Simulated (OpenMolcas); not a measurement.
# Ir²⁺: CASSCF and CASPT2 terms and fine-structure levels

Wanted: the level scheme of Ir²⁺ from active-space wave functions, then second-order correlation under several settings.

Method: state-averaged CASSCF and CASPT2, spin-orbit coupling by RASSI with atomic mean-field integrals. Code: OpenMolcas 26.06.

2 further runs of the same task are left out: 2 that didn't finish.

### Step 1. Starting point

| Item | Value |
| --- | --- |
| Species | Ir²⁺ (iridium, Z = 77, 75 electrons) |
| Basis | ANO-RCC-VDZ [7s6p4d1f], 52 functions |
| Scalar Hamiltonian | DKH2, point nucleus |
| Inactive shells | 1s 2s 2p 3s 3p 3d 4s 4p 4d 4f 5s 5p |
| Active space | 7 electrons in 5 orbitals (5d) |
| Some configurations of this space | 5d⁷ |
| Orbitals | optimised for each spin and parity, averaged over all roots |

Outer shells as boxes (Hund's rule):

5d7
```
5d [↑↓][↑↓][↑ ][↑ ][↑ ]
```

Each step is its own input file, run in one work folder so that later steps find the files of earlier ones. Labels, J, g values, rates, χT and fits are worked out afterwards by a script from the matrices that RASSI stores.

### Step 2. Basis and integrals

a.inp reads:

```
&GATEWAY
Coord
1

Ir 0.0 0.0 0.0
Basis=ANO-RCC-VDZ
Group=XYZ
NoMove
AngMom=0.0 0.0 0.0
AMFI
&SEWARD
```

Launch:

```
> OMP_NUM_THREADS=1 MOLCAS_MEM=2252 MOLCAS_PROJECT=a pymolcas a.inp > a.log
```

The program printed:

```text
Basis set label: IR.ANO-RCC...7S6P4D1F.

      Electronic valence basis set:
      ------------------
      Associated Effective Charge  77.000000 au
      Associated Actual Charge     77.000000 au
      Nuclear Model: Point charge

      Shell  nPrim  nBasis  Cartesian Spherical Contaminant
         s      24       7        X
         p      21       6        X
         d      15       4                 X
         f      11       1                 X
                  Relativistic Douglas-Kroll-Hess integrals:
                    - DKH order of Hamiltonian: 2
                    - DKH order of Properties : 0
                  Atomic mean-field integrals
```

### Step 3. The next step, first with a fault in its input

a.inp reads:

```
&RASSCF
FileOrb=start.orb
Symmetry=1
Spin=4
nActEl=7 0 0
Inactive=19 15
Ras2=5 0
CIRoot=10 10 1
SDav=10
CIMx=300
Iter=62 100
PrWF=0.3
OrbListing=Nothing
MaxOrb=0
Atom
>>> COPY $Project.JobIph JOB001
```

The end of its output:

```text
02   18  25 1  1.53E-01*  0.21   0.00    SX    NO
        4   1    6    0  -783.44340263   -1.10E-02* -8.22E-03   18  25 1  2.63E-02*  0.21   0.00    SX    NO
        5   1    5    0  -783.44382995   -4.27E-04* -1.41E-02   14  16 2  5.84E-03*  0.21   1.48    QN   YES
        6   1    5    0  -783.44402506   -1.95E-04* -5.03E-02   14  16 2  6.07E-03*  0.21   2.50    QN   YES
        7   1    6    0  -783.44457916   -5.54E-04*  1.99E-01*  18  25 1 -2.40E-02*  0.21   2.50    QN   YES
        8   1    6    0  -783.44679917   -2.22E-03*  4.24E-01*  18  25 1 -7.56E-02*  0.21   2.50    QN   YES
        9   1    6    0  -783.45057186   -3.77E-03*  2.07E-01*  19  26 1 -1.76E-01*  0.21   1.16    QN   YES
       10   1    6    0  -783.45235991   -1.79E-03*  1.76E-01*  19  26 1 -2.13E-01*  0.21   1.47    QN   YES
        ...
       31   1    5    0  -783.52827547   -5.58E-05*  8.19E-03   18  25 1 -1.26E-03*  0.21   1.03    QN   YES
       32   1    4    0  -783.52827736   -1.89E-06* -8.83E-04   18  25 1 -1.45E-04*  0.21   1.11    QN   YES
       33   1    3    0  -783.52827739   -3.54E-08*  1.37E-04   20  25 1 -1.26E-05   0.21   0.98    QN   YES
       34   1    3    0  -783.52827739   -3.17E-10  -4.63E-05   20  25 1  3.62E-06   0.21   0.72    QN   YES
      Convergence after 34 iterations
       35   1    3    0  -783.52827740   -4.73E-11  -4.63E-05   19  26 1 -2.14E-07   0.21   0.72    QN   YES
      Natural orbitals and occupation numbers for root  1
      sym 1:   2.000000   2.000000   1.000000   1.000000   1.000000
      Natural orbitals and occupation numbers for root  2
      sym 1:   2.000000   1.000000   1.000000   2.000000   1.000000
      Natural orbitals and occupation numbers for root  3
      sym 1:   2.000000   1.000000   1.000000   1.000000   2.000000
::    RASSCF root number  1 Total energy: -17785.28338698
::    RASSCF root number  2 Total energy: -17784.40853865
::    RASSCF root number  3 Total energy: -17784.40769934
::    RASSCF root number  4 Total energy: -17784.34138152
::    RASSCF root number  5 Total energy: -17783.33502335
::    RASSCF root number  6 Total energy: -17783.33020215
::    RASSCF root number  7 Total energy: -17783.21006052
::    RASSCF root number  8 Total energy: -17782.41453320
::    RASSCF root number  9 Total energy: -17782.27835666
::    RASSCF root number 10 Total energy: -17782.27359158
--
  Molden files will not be produced
      Average orbitals are written to the RASORB file
--- Stop Module: rasscf at  /rc=_RC_ALL_IS_WELL_ ---
>>> COPY a.JobIph JOB001
.##################.
.# Happy landing! #.
.##################.
```

Diagnosis: The inactive counts of the gerade and ungerade irreps are swapped. The step is run again with the setting put right.

### Step 4. CASSCF: quartets of even parity, 10 roots

a.inp reads:

```
&RASSCF
FileOrb=start.orb
Symmetry=1
Spin=4
nActEl=7 0 0
Inactive=15 19
Ras2=5 0
CIRoot=10 10 1
SDav=10
CIMx=300
Iter=120 100
PrWF=0.3
OrbListing=Nothing
MaxOrb=0
Atom
>>> COPY $Project.JobIph JOB001
```

Launch:

```
> OMP_NUM_THREADS=1 MOLCAS_MEM=2252 MOLCAS_PROJECT=a pymolcas a.inp > a.log
```

start.orb holds the contracted functions of the basis, ordered by shell, or the orbitals of the step before.

The program printed (excerpt; [...] marks lines left out):

```text
[...]
      Number of active orbitals                  5
[...]
      Spin quantum number                      1.5
[...]
      Active orbitals                            5   0
[...]
      Number of CSFs                            10
      Number of root(s) required                10
[...]
      Convergence after  8 iterations
[...]
      Natural orbitals and occupation numbers for root  1
      sym 1:   1.803247   1.196753   1.000000   1.803247   1.196753
      Natural orbitals and occupation numbers for root  2
      sym 1:   1.801932   1.000000   1.801932   1.198068   1.198068
      Natural orbitals and occupation numbers for root  3
      sym 1:   1.760923   1.760923   1.239077   1.000000   1.239077
::    RASSCF root number  1 Total energy: -17809.77672101
::    RASSCF root number  2 Total energy: -17809.77672101
::    RASSCF root number  3 Total energy: -17809.77672101
[...]
::    RASSCF root number  7 Total energy: -17809.77672101
::    RASSCF root number  8 Total energy: -17809.72077511
::    RASSCF root number  9 Total energy: -17809.72077511
::    RASSCF root number 10 Total energy: -17809.72077511
```

### Step 5. Reference wave functions, doublets of even parity, 40 roots

a.inp reads:

```
&RASSCF
FileOrb=start.orb
Symmetry=1
Spin=2
nActEl=7 0 0
Inactive=15 19
Ras2=5 0
CIRoot=40 40 1
SDav=40
CIMx=300
Iter=120 100
PrWF=0.3
OrbListing=Nothing
MaxOrb=0
Atom
>>> COPY $Project.JobIph JOB002
```

Launch:

```
> OMP_NUM_THREADS=1 MOLCAS_MEM=2252 MOLCAS_PROJECT=a pymolcas a.inp > a.log
```

The program printed (excerpt; [...] marks lines left out):

```text
[...]
      Number of active orbitals                  5
[...]
      Spin quantum number                      0.5
[...]
      Active orbitals                            5   0
[...]
      Number of CSFs                            40
      Number of root(s) required                40
[...]
      Convergence after  7 iterations
[...]
      Natural orbitals and occupation numbers for root  1
      sym 1:   1.324485   1.568456   1.293436   1.352868   1.460756
      Natural orbitals and occupation numbers for root  2
      sym 1:   1.556081   1.298187   1.309544   1.373830   1.462358
      Natural orbitals and occupation numbers for root  3
      sym 1:   1.545761   1.312943   1.362700   1.292241   1.486356
::    RASSCF root number  1 Total energy: -17809.71665319
::    RASSCF root number  2 Total energy: -17809.71665319
::    RASSCF root number  3 Total energy: -17809.71665319
[...]
::    RASSCF root number 27 Total energy: -17809.69054657
::    RASSCF root number 28 Total energy: -17809.69054657
::    RASSCF root number 29 Total energy: -17809.64235536
::    RASSCF root number 30 Total energy: -17809.64235536
```

(Part 1 of 2 ends here.)
